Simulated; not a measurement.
**FePt3 (Pm-3m): from the listed cell to zero pressure**

Aim: the volume at which the pressure of FePt3 (Pm-3m) vanishes.

Computed with an electronic-structure code (DFT PBE, scalar-relativistic, plane waves, PAW, unless a step's input says otherwise).

## Step 1: Starting point

Symmetry: Pm-3m, No. 221, cubic system. Conventional cell: a = 3.864 Å, b = 3.864 Å, c = 3.864 Å, α = 90.00°, β = 90.00°, γ = 90.00°. Around Fe (site symmetry m-3m) lie 12 Pt at 2.73 Å. Pt (site symmetry 4/mmm) is surrounded by 4 Fe at 2.73 Å and 8 Pt at 2.73 Å.

Coordinates:

```
CELL_PARAMETERS angstrom
3.86400 0.00000 0.00000
0.00000 3.86400 0.00000
0.00000 0.00000 3.86400
ATOMIC_POSITIONS crystal
Fe 0.00000 0.00000 0.00000
Pt 0.00000 0.50000 0.50000
Pt 0.50000 0.00000 0.50000
Pt 0.50000 0.50000 0.00000
```

The moments start at Fe 2.50 μB.

## Step 2: First run, at the start cell

File input.yaml:

```yaml
crystal:
  lattice:
    - [3.864, 0.0, 0.0]
    - [0.0, 3.864, 0.0]
    - [0.0, 0.0, 3.864]
  atoms:
    - { symbol: Fe, position: [0.0, 0.0, 0.0], spin: 2.5 }
    - { symbol: Pt, position: [0.0, 0.5, 0.5] }
    - { symbol: Pt, position: [0.5, 0.0, 0.5] }
    - { symbol: Pt, position: [0.5, 0.5, 0.0] }
basis:
  ecutwfc: 420
  ecutrho_ratio: 4
kpoints:
  mp_grid: { grid: [10, 10, 10] }
hamiltonian:
  xc: pbe
scf:
  occupations: { method: gaussian, width: 0.05 }
output:
  forces: true
  stress: true
  eigenvalues: true
  populations: true
magnetization:
  spin_polarized: true
```

Launch:

```bash
$ dft run input.yaml --threads 4 --pin off --max-ram 10240MiB --backend cpu --events-out ev --progress --plain --runs-dir out
```

Log:

```text
Warning: RAYON_NUM_THREADS=4 ignored (pool sized by the plan → 4); use --threads N
Engine: dft, aarch64-unknown-linux-gnu
Pseudopotentials: kind: paw
Pseudopotential: Fe, paw, valence charge 16, recommended cutoff 420 eV (normal), Fe.paw
Pseudopotential: Pt, paw, valence charge 18, recommended cutoff 420 eV (normal), Pt.paw
Functional definition: PBE
  parameter kappa = 0.804
  parameter beta = 0.06672455060314922
  exchange = pbe_x(kappa = kappa, mu = beta*pi^2/3)
  correlation = pbe_c(beta = beta)
Crystal: 4 atoms, lattice volume = 57.691 Å³
Basis set: ecut = 420 eV, 1141 PW (Γ), exchange–correlation on 54×54×54 points (8 copies of the dense FFT grid, shifted against one another)
Bands: 44, of which v1, the nominal top of the filled ones, is band 35 counted from 1 (34 counted from 0)
Symmetry: 48 space group operations
Space group: Pm-3m (ITA 221), of the structure as read, at distance tolerance 3.9e-5 Å
Magnetic group: BNS 221.92 (UNI 1594), of the structure as read, at distance tolerance 3.9e-5 Å
k-points: 56 of 1000
Non-local potential: Fe, projectors of the file, l = 0: 3, l = 1: 2, l = 2: 3, l = 3: 1
Non-local potential: Pt, projectors of the file, l = 0: 3, l = 1: 2, l = 2: 2, l = 3: 1
PAW form: soft (Blöchl's): semilocal exchange-correlation on the pseudo side does not see the compensation charge
PAW one-centre angular grid: Fe, 590 points (default); XC on 64 Gauss nodes
PAW one-centre angular grid: Pt, 590 points (default); XC on 64 Gauss nodes
Initial density: superposition of atomic densities (chi_scale 0.1, normalization cell)
Starting moments: Σ|m| = 2.5 μB on 1 of 4 sites
Initial wavefunctions: pseudopotential atomic-orbital guess
Functional: x = pbe(κ = 0.804, μ = 0.2195149727645171), c = pbe(β = 0.06672455060314922)
SCF iter   1: F=—  HF=-42050.977293 eV  |F-HF|=—  |Δ(HF+E_count)|=         —  Δρ=6.98e-2 (↑6.23e-2 ↓6.98e-2)  dr2=7.48e0  dr2_m=9.06e-1  M=3.616 μB ∫|m|=3.664 μB  β_m=0.30  ethr=3.10e-3  ⟨swp⟩=5.7  Hψ=15977  notcnv=0  defer=21
Mixer restart at iter 1: flushing history
preconditioner: auto → Kerker (q_TF=auto, 2.818 Å⁻¹)  [metal: Δε(μ)=0.003 eV  Ē_g=8.489 eV  σ=0.050 eV  W_gap=0.03  n_scr=26 (ndim 8)  ℏωp=30.1 eV  f_vac=0.000  D(μ)=6.33/eV (n_scr^D=80)]
spin=Collinear: Kerker preconditioning applied to the charge; magnetization (m = ρ↑ − ρ↓) channel mixes plain (no charge-response kernel on spin).
SCF iter   2: F=—  HF=-42050.602469 eV  |F-HF|=—  |Δ(HF+E_count)|=   3.75e-1  Δρ=5.42e-2 (↑4.08e-2 ↓5.42e-2)  dr2=2.69e0  dr2_m=6.84e-1  M=3.846 μB ∫|m|=3.913 μB  β_m=0.59  ethr=3.10e-3  ⟨swp⟩=2.2  Hψ=6839  notcnv=0  defer=342
SCF iter   3: F=—  HF=-42050.271252 eV  |F-HF|=—  |Δ(HF+E_count)|=   3.31e-1  Δρ=1.81e-2 (↑1.81e-2 ↓8.16e-3)  dr2=1.82e-1  dr2_m=5.28e-2  M=4.166 μB ∫|m|=4.281 μB  β_m=0.62  ethr=3.10e-3  ⟨swp⟩=2.0  Hψ=7625  notcnv=0  defer=338
SCF iter   4: F=—  HF=-42050.250138 eV  |F-HF|=—  |Δ(HF+E_count)|=         —  Δρ=9.60e-3 (↑5.40e-3 ↓9.60e-3)  dr2=6.10e-2  dr2_m=9.91e-3  M=4.304 μB ∫|m|=4.447 μB  β_m=0.62  ethr=2.60e-4  ⟨swp⟩=2.8  Hψ=10243  notcnv=0  defer=321
Mixer restart at iter 4: flushing history
SCF iter   5: F=—  HF=-42050.265192 eV  |F-HF|=—  |Δ(HF+E_count)|=   1.51e-2  Δρ=4.81e-3 (↑4.81e-3 ↓2.30e-3)  dr2=1.13e-2  dr2_m=2.68e-3  M=4.287 μB ∫|m|=4.438 μB  β_m=0.57  ethr=8.71e-5  ⟨swp⟩=2.3  Hψ=9362  notcnv=0  defer=320
SCF iter   6: F=—  HF=-42050.259611 eV  |F-HF|=—  |Δ(HF+E_count)|=   5.58e-3  Δρ=3.27e-3 (↑1.43e-3 ↓3.27e-3)  dr2=5.02e-3  dr2_m=1.95e-3  M=4.312 μB ∫|m|=4.467 μB  β_m=0.76  ethr=1.62e-5  ⟨swp⟩=2.0  Hψ=9739  notcnv=0  defer=321
SCF iter   7: F=—  HF=-42050.261549 eV  |F-HF|=—  |Δ(HF+E_count)|=   1.94e-3  Δρ=1.09e-3 (↑5.71e-4 ↓1.09e-3)  dr2=8.48e-4  dr2_m=1.81e-4  M=4.316 μB ∫|m|=4.476 μB  β_m=0.78  ethr=7.17e-6  ⟨swp⟩=2.2  Hψ=6814  notcnv=0  defer=321
SCF iter   8: F=—  HF=-42050.261611 eV  |F-HF|=—  |Δ(HF+E_count)|=   6.19e-5  Δρ=3.87e-4 (↑1.15e-4 ↓3.87e-4)  dr2=6.55e-5  dr2_m=2.08e-5  M=4.314 μB ∫|m|=4.475 μB  β_m=0.89  ethr=1.21e-6  ⟨swp⟩=2.2  Hψ=7658  notcnv=0  defer=321
SCF iter   9: F=—  HF=-42050.261639 eV  |F-HF|=—  |Δ(HF+E_count)|=   2.84e-5  Δρ=1.44e-4 (↑7.85e-5 ↓1.44e-4)  dr2=1.45e-5  dr2_m=1.86e-6  M=4.314 μB ∫|m|=4.476 μB  β_m=0.95  ethr=9.36e-8  ⟨swp⟩=1.7  Hψ=5584  notcnv=0  defer=321
SCF iter  10: F=—  HF=-42050.261639 eV  |F-HF|=—  |Δ(HF+E_count)|=   1.86e-7  Δρ=4.96e-5 (↑1.73e-5 ↓4.96e-5)  dr2=2.54e-6  dr2_m=2.83e-7  M=4.315 μB ∫|m|=4.478 μB  β_m=0.97  ethr=2.07e-8  ⟨swp⟩=2.1  Hψ=8227  notcnv=0  defer=321
SCF iter  11: F=—  HF=-42050.261639 eV  |F-HF|=—  |Δ(HF+E_count)|=   7.78e-8  Δρ=2.00e-5 (↑5.52e-6 ↓2.00e-5)  dr2=4.01e-7  dr2_m=3.72e-8  M=4.315 μB ∫|m|=4.477 μB  β_m=0.95  ethr=3.63e-9  ⟨swp⟩=1.3  Hψ=4965  notcnv=0  defer=321
SCF iter  12: F=—  HF=-42050.261639 eV  |F-HF|=—  |Δ(HF+E_count)|=   2.46e-9  Δρ=1.27e-6 (↑5.47e-7 ↓1.27e-6)  dr2=1.12e-9  dr2_m=1.33e-10  M=4.315 μB ∫|m|=4.477 μB  β_m=0.97  ethr=5.72e-10  ⟨swp⟩=1.8  Hψ=5506  notcnv=0  defer=321
SCF iter  13: F=-42050.261639 eV  HF=-42050.261639 eV  |F-HF|=7.71e-9  |Δ(HF+E_count)|=  5.38e-10  Δρ=2.93e-6 (↑5.69e-7 ↓2.93e-6)  dr2=8.38e-9  dr2_m=8.77e-10  M=4.315 μB ∫|m|=4.477 μB  ethr=1.59e-12  ⟨swp⟩=6.4  Hψ=17643  notcnv=0
SCF 1 converged in 13 iterations: F = -42050.261639 eV  dr2 = 8.38e-9
SCF converged after 13 iterations
Magnetization: 4.3151 μB (37.1575 up, 32.8425 down)
Absolute magnetization: 4.4779 μB (∫|ρ↑−ρ↓|, with the PAW one-centre terms)
Spin contamination: 0.1004 ħ² per cell (⟨S²⟩ above its minimum at these occupations)
Per-site moments (μB) at R_I (Å): [(3.264694447697448, 1.127057498533238), (0.36597164062740545, 1.127057498533238), (0.3659716406274058, 1.127057498533238), (0.36597164062740534, 1.127057498533238)]
Free energy (F): -42050.261639 eV
Harris-Foulkes:  -42050.261639 eV  (|F-HF|=7.71e-9)
Internal energy: -42050.256528 eV  (E = F + TS)
E sigma→0 (E₀):  -42050.259083 eV
Entropy (-TS):   -0.005111 eV (-1.278 meV/atom)
Fermi energy:    22.317818 eV
--- Per-component energies (eV) ---
  E_band       = -623.050885
  E_kinetic    = 2260.351546
  E_local      = -6564.480561  (includes V_loc(G=0)·N_el)
  E_nonlocal   = 822.131733
  E_hartree    = 2543.826806
  E_xc         = -903.817346
  E_vxc        = -1061.113203  (∫ρ·V_xc dr)
  E_paw        = -29730.477747  (= ΣΔE_a)
  E_vpaw       = -1167.593267  (= ΣTr[D̂ρ^β])
  E_aug_tail   = 0.001453  (compensation charges beyond the density's cutoff)
  E_ewald      = -10477.792411
  E_smearing   = -0.005111  (= −TS)
  E_closure    = 0.000000  (closes the sum)
  Σ components = -42050.261639   (vs F -42050.261639, Δ=0.00e0)
--- Forces (eV/Å), atoms counted from 1 ---
  atom   1  Fe    -0.00000000     0.00000000     0.00000000
  atom   2  Pt     0.00000000    -0.00000000     0.00000000
  atom   3  Pt     0.00000000    -0.00000000     0.00000000
  atom   4  Pt     0.00000000     0.00000000     0.00000000
  max |Σ_I F_I| component: 1.98e-28 eV/Å
--- Stress (GPa, compression-positive) ---
        9.044508       0.000000       0.000000
       -0.000000       9.044508       0.000000
        0.000000       0.000000       9.044508
  P = ⅓ Tr σ = 9.0445 GPa (90.445 kbar)
--- Band table (eV; the first three rows and the last of 112) ---
  k-point 0 ↑: bands = ["-76.4654", "-76.4241", "-76.4241", "-67.3409", "-33.3750", "-33.3750", "-33.3750", "-30.8942", "-30.8942", "-30.8942", "-30.6507", "-30.6507", "-30.6507", "-30.5234", "-30.5234", "-30.5234", "12.0883", "14.8370", "15.4662", "15.4662", "15.6928", "15.6928", "15.6928", "18.3888", "18.3888", "18.3888", "19.8235", "19.8235", "21.2625", "21.2625", "21.2625", "21.4226", "21.4226", "22.2317", "22.7304", "22.7304", "22.7304", "23.8220", "23.8220", "23.8220", "30.6999", "30.6999", "31.9440", "33.0850"]
  k-point 1 ↑: bands = ["-76.4645", "-76.4249", "-76.4241", "-67.3409", "-33.3748", "-33.3748", "-33.3748", "-30.8893", "-30.8893", "-30.8859", "-30.6521", "-30.6521", "-30.6510", "-30.5333", "-30.5273", "-30.5273", "12.2215", "14.9244", "15.5080", "15.5681", "15.7419", "15.7710", "15.7710", "18.3173", "18.4437", "18.4437", "19.7590", "19.8415", "20.9598", "20.9598", "21.2558", "21.2799", "21.3935", "22.1109", "22.1875", "22.1875", "22.7307", "23.2023", "24.5994", "24.5994", "30.6382", "30.7673", "32.2787", "33.1678"]
  k-point 2 ↑: bands = ["-76.4619", "-76.4275", "-76.4240", "-67.3409", "-33.3744", "-33.3744", "-33.3742", "-30.8757", "-30.8757", "-30.8616", "-30.6565", "-30.6565", "-30.6520", "-30.5616", "-30.5376", "-30.5376", "12.6111", "15.1666", "15.6171", "15.8584", "15.8846", "16.0039", "16.0039", "18.1158", "18.6075", "18.6075", "19.5783", "19.8914", "20.1927", "20.1927", "20.8751", "21.2394", "21.2887", "21.5375", "21.5375", "21.7900", "21.8829", "22.7316", "25.8563", "25.8563", "30.3110", "30.4711", "33.0030", "33.0030"]
  k-point 55 ↓: bands = ["-76.2169", "-76.2169", "-76.2169", "-63.6137", "-30.7758", "-30.5891", "-30.5891", "-30.5891", "-30.2974", "-30.2974", "-30.2484", "-30.2484", "-30.2484", "-29.7078", "-29.7078", "-29.7078", "15.3166", "15.3373", "15.3373", "15.3373", "18.3431", "18.3431", "18.3431", "19.2379", "19.2379", "19.2379", "20.0000", "20.0000", "21.5611", "21.5611", "21.5611", "21.7639", "22.5517", "22.5517", "22.5517", "23.1186", "23.1186", "23.1186", "23.3659", "23.3659", "28.0254", "28.0254", "28.0254", "29.8696"]
--- Löwdin populations: 4 sites ---
  site symbol       q [e]    m [muB]
     0     Fe     15.4270     3.2176
     1     Pt     17.9586     0.3913
     2     Pt     17.9586     0.3913
     3     Pt     17.9586     0.3913
  spilling = 0.009960 (of n_electrons = 70.000000)
```

It took 7.2 s on 4 threads of Arm Neoverse V1, shared host; peak memory 0.53 GiB.

Read off: volume 14.423 Å³/atom, pressure 9.04 GPa, metallic, moments in the atoms' spheres Fe 3.26; Pt 0.37 μB.

## Step 3: A new volume, run 2

Edit input.yaml of step 2 so:

```diff
@@ -2,7 +2,7 @@
   lattice:
-    - [3.864, 0.0, 0.0]
-    - [0.0, 3.864, 0.0]
-    - [0.0, 0.0, 3.864]
+    - [3.9401515218, 0.0, 0.0]
+    - [0.0, 3.9401515218, 0.0]
+    - [0.0, 0.0, 3.9401515218]
   atoms:
-    - { symbol: Fe, position: [0.0, 0.0, 0.0], spin: 2.5 }
+    - { symbol: Fe, position: [0.0, 0.0, 0.0], spin: 3.59 }
     - { symbol: Pt, position: [0.0, 0.5, 0.5] }
```

Launch:

```bash
$ dft run input.yaml --threads 4 --pin off --max-ram 10240MiB --backend cpu --events-out ev --progress --plain --runs-dir out
```

Log:

```text
Warning: RAYON_NUM_THREADS=4 ignored (pool sized by the plan → 4); use --threads N
[... 9 set-up lines as earlier in the session ...]
Crystal: 4 atoms, lattice volume = 61.170 Å³
Basis set: ecut = 420 eV, 1213 PW (Γ), exchange–correlation on 54×54×54 points (8 copies of the dense FFT grid, shifted against one another)
Bands: 45, of which v1, the nominal top of the filled ones, is band 35 counted from 1 (34 counted from 0)
[... 2 set-up lines as earlier in the session ...]
Magnetic group: BNS 221.92 (UNI 1594), of the structure as read, at distance tolerance 3.9e-5 Å
k-points: 56 of 1000
[... 6 set-up lines as earlier in the session ...]
Starting moments: Σ|m| = 3.59 μB on 1 of 4 sites
[... 2 set-up lines as earlier in the session ...]
SCF iter   1: F=—  HF=-42051.173689 eV  |F-HF|=—  |Δ(HF+E_count)|=         —  Δρ=6.11e-2 (↑3.83e-2 ↓6.11e-2)  dr2=7.16e0  dr2_m=1.09e-1  M=3.772 μB ∫|m|=3.838 μB  β_m=0.30  ethr=3.10e-3  ⟨swp⟩=5.6  Hψ=16618  notcnv=0  defer=17
Mixer restart at iter 1: flushing history
preconditioner: auto → Kerker (q_TF=auto, 2.790 Å⁻¹)  [metal: Δε(μ)=0.008 eV  Ē_g=8.690 eV  σ=0.050 eV  W_gap=0.09  n_scr=26 (ndim 8)  ℏωp=29.3 eV  f_vac=0.000  D(μ)=6.81/eV (n_scr^D=80)]
spin=Collinear: Kerker preconditioning applied to the charge; magnetization (m = ρ↑ − ρ↓) channel mixes plain (no charge-response kernel on spin).
SCF iter   2: F=—  HF=-42050.643603 eV  |F-HF|=—  |Δ(HF+E_count)|=   5.30e-1  Δρ=3.96e-2 (↑2.06e-2 ↓3.96e-2)  dr2=2.42e0  dr2_m=7.06e-2  M=3.996 μB ∫|m|=4.079 μB  β_m=0.49  ethr=3.10e-3  ⟨swp⟩=2.1  Hψ=6930  notcnv=0  defer=377
SCF iter   3: F=—  HF=-42050.272533 eV  |F-HF|=—  |Δ(HF+E_count)|=   3.71e-1  Δρ=1.08e-2 (↑9.84e-3 ↓1.08e-2)  dr2=9.57e-2  dr2_m=3.00e-2  M=4.226 μB ∫|m|=4.350 μB  β_m=0.56  ethr=3.10e-3  ⟨swp⟩=2.0  Hψ=7690  notcnv=0  defer=376
SCF iter   4: F=—  HF=-42050.293350 eV  |F-HF|=—  |Δ(HF+E_count)|=         —  Δρ=7.09e-3 (↑5.19e-3 ↓7.09e-3)  dr2=1.93e-2  dr2_m=1.25e-2  M=4.371 μB ∫|m|=4.527 μB  β_m=0.56  ethr=1.37e-4  ⟨swp⟩=2.1  Hψ=8686  notcnv=0  defer=364
Mixer restart at iter 4: flushing history
SCF iter   5: F=—  HF=-42050.297389 eV  |F-HF|=—  |Δ(HF+E_count)|=   4.04e-3  Δρ=3.41e-3 (↑3.41e-3 ↓3.16e-3)  dr2=4.50e-3  dr2_m=4.05e-3  M=4.381 μB ∫|m|=4.549 μB  β_m=0.70  ethr=2.76e-5  ⟨swp⟩=2.0  Hψ=8793  notcnv=0  defer=364
SCF iter   6: F=—  HF=-42050.298684 eV  |F-HF|=—  |Δ(HF+E_count)|=   1.30e-3  Δρ=2.68e-3 (↑1.50e-3 ↓2.68e-3)  dr2=4.60e-3  dr2_m=1.21e-3  M=4.409 μB ∫|m|=4.586 μB  β_m=0.78  ethr=6.43e-6  ⟨swp⟩=2.0  Hψ=8913  notcnv=0  defer=364
SCF iter   7: F=—  HF=-42050.299825 eV  |F-HF|=—  |Δ(HF+E_count)|=   1.14e-3  Δρ=6.30e-4 (↑2.34e-4 ↓6.30e-4)  dr2=5.37e-4  dr2_m=4.64e-5  M=4.419 μB ∫|m|=4.604 μB  β_m=0.89  ethr=6.43e-6  ⟨swp⟩=2.0  Hψ=8587  notcnv=0  defer=364
SCF iter   8: F=—  HF=-42050.299753 eV  |F-HF|=—  |Δ(HF+E_count)|=   7.21e-5  Δρ=3.80e-4 (↑6.47e-5 ↓3.80e-4)  dr2=7.44e-5  dr2_m=1.98e-5  M=4.416 μB ∫|m|=4.601 μB  β_m=0.94  ethr=7.67e-7  ⟨swp⟩=1.9  Hψ=6307  notcnv=0  defer=364
SCF iter   9: F=—  HF=-42050.299790 eV  |F-HF|=—  |Δ(HF+E_count)|=   3.65e-5  Δρ=2.20e-4 (↑4.40e-5 ↓2.20e-4)  dr2=3.80e-5  dr2_m=4.90e-6  M=4.416 μB ∫|m|=4.601 μB  β_m=0.97  ethr=1.06e-7  ⟨swp⟩=1.6  Hψ=5778  notcnv=0  defer=358
SCF iter  10: F=—  HF=-42050.299793 eV  |F-HF|=—  |Δ(HF+E_count)|=   3.49e-6  Δρ=2.03e-5 (↑7.04e-6 ↓2.03e-5)  dr2=3.45e-7  dr2_m=5.94e-8  M=4.416 μB ∫|m|=4.602 μB  β_m=0.97  ethr=5.43e-8  ⟨swp⟩=1.9  Hψ=6040  notcnv=0  defer=358
SCF iter  11: F=—  HF=-42050.299793 eV  |F-HF|=—  |Δ(HF+E_count)|=   2.59e-8  Δρ=5.51e-6 (↑3.24e-6 ↓5.51e-6)  dr2=4.10e-8  dr2_m=1.03e-9  M=4.416 μB ∫|m|=4.602 μB  β_m=0.99  ethr=4.93e-10  ⟨swp⟩=2.1  Hψ=7403  notcnv=0  defer=358
SCF iter  12: F=—  HF=-42050.299793 eV  |F-HF|=—  |Δ(HF+E_count)|=   2.88e-9  Δρ=1.08e-5 (↑1.99e-6 ↓1.08e-5)  dr2=1.23e-7  dr2_m=1.27e-8  M=4.416 μB ∫|m|=4.602 μB  β_m=0.99  ethr=5.86e-11  ⟨swp⟩=2.0  Hψ=5937  notcnv=0  defer=358
SCF iter  13: F=-42050.299793 eV  HF=-42050.299793 eV  |F-HF|=1.24e-8  |Δ(HF+E_count)|=   4.58e-9  Δρ=3.50e-6 (↑7.27e-7 ↓3.50e-6)  dr2=1.32e-8  dr2_m=1.17e-9  M=4.416 μB ∫|m|=4.602 μB  ethr=5.86e-11  ⟨swp⟩=6.6  Hψ=15335  notcnv=0
SCF 1 converged in 13 iterations: F = -42050.299793 eV  dr2 = 1.32e-8
SCF converged after 13 iterations
Magnetization: 4.4162 μB (37.2081 up, 32.7919 down)
Absolute magnetization: 4.6026 μB (∫|ρ↑−ρ↓|, with the PAW one-centre terms)
Spin contamination: 0.1092 ħ² per cell (⟨S²⟩ above its minimum at these occupations)
Per-site moments (μB) at R_I (Å): [(3.343880946904365, 1.1492694922365008), (0.3783526415555716, 1.1492694922365008), (0.3783526415555713, 1.1492694922365008), (0.37835264155557136, 1.1492694922365008)]
Free energy (F): -42050.299793 eV
Harris-Foulkes:  -42050.299793 eV  (|F-HF|=1.24e-8)
Internal energy: -42050.294788 eV  (E = F + TS)
E sigma→0 (E₀):  -42050.297291 eV
Entropy (-TS):   -0.005005 eV (-1.251 meV/atom)
Fermi energy:    20.690398 eV
--- Per-component energies (eV) ---
  E_band       = -722.310073
  E_kinetic    = 2252.290081
  E_local      = -6865.125293  (includes V_loc(G=0)·N_el)
  E_nonlocal   = 822.867991
  E_hartree    = 2645.739445
  E_xc         = -900.604050
  E_vxc        = -1056.736689  (∫ρ·V_xc dr)
  E_paw        = -29730.176849  (= ΣΔE_a)
  E_vpaw       = -1167.083503  (= ΣTr[D̂ρ^β])
  E_aug_tail   = 0.001438  (compensation charges beyond the density's cutoff)
  E_ewald      = -10275.287550
  E_smearing   = -0.005005  (= −TS)
  E_closure    = -0.000000  (closes the sum)
  Σ components = -42050.299793   (vs F -42050.299793, Δ=0.00e0)
--- Forces (eV/Å), atoms counted from 1 ---
  atom   1  Fe    -0.00000000     0.00000000     0.00000000
  atom   2  Pt     0.00000000    -0.00000000     0.00000000
  atom   3  Pt     0.00000000    -0.00000000     0.00000000
  atom   4  Pt     0.00000000     0.00000000     0.00000000
  max |Σ_I F_I| component: 2.04e-28 eV/Å
--- Stress (GPa, compression-positive) ---
       -4.712153       0.000000       0.000000
       -0.000000      -4.712153       0.000000
        0.000000       0.000000      -4.712153
  P = ⅓ Tr σ = -4.7122 GPa (-47.122 kbar)
--- Band table (eV; the first three rows and the last of 112) ---
  k-point 0 ↑: bands = ["-77.8836", "-77.8527", "-77.8527", "-69.0627", "-35.0870", "-35.0870", "-35.0870", "-32.2678", "-32.2678", "-32.2678", "-32.0708", "-32.0708", "-32.0708", "-31.9688", "-31.9688", "-31.9688", "11.0317", "13.8244", "14.3263", "14.3263", "14.5737", "14.5737", "14.5737", "16.9522", "16.9522", "16.9522", "18.1748", "18.1748", "19.5508", "19.5508", "19.5508", "19.8038", "19.8038", "20.5611", "21.0145", "21.0145", "21.0145", "22.2502", "22.2502", "22.2502", "28.4636", "28.4636", "29.6120", "31.2304", "31.2304"]
[... 3 lines left out ...]
--- Löwdin populations: 4 sites ---
  site symbol       q [e]    m [muB]
     0     Fe     15.3822     3.2933
     1     Pt     17.9773     0.4012
     2     Pt     17.9773     0.4012
     3     Pt     17.9773     0.4012
  spilling = 0.009800 (of n_electrons = 70.000000)
```

Run time: 8.1 s. Hardware: 4 threads of Arm Neoverse V1, shared host; peak memory 0.55 GiB.

Result: volume 15.293 Å³/atom, pressure -4.71 GPa, a metal on this mesh, moments in the atoms' spheres Fe 3.34; Pt 0.38 μB.

(Part 1 of 2 ends here.)
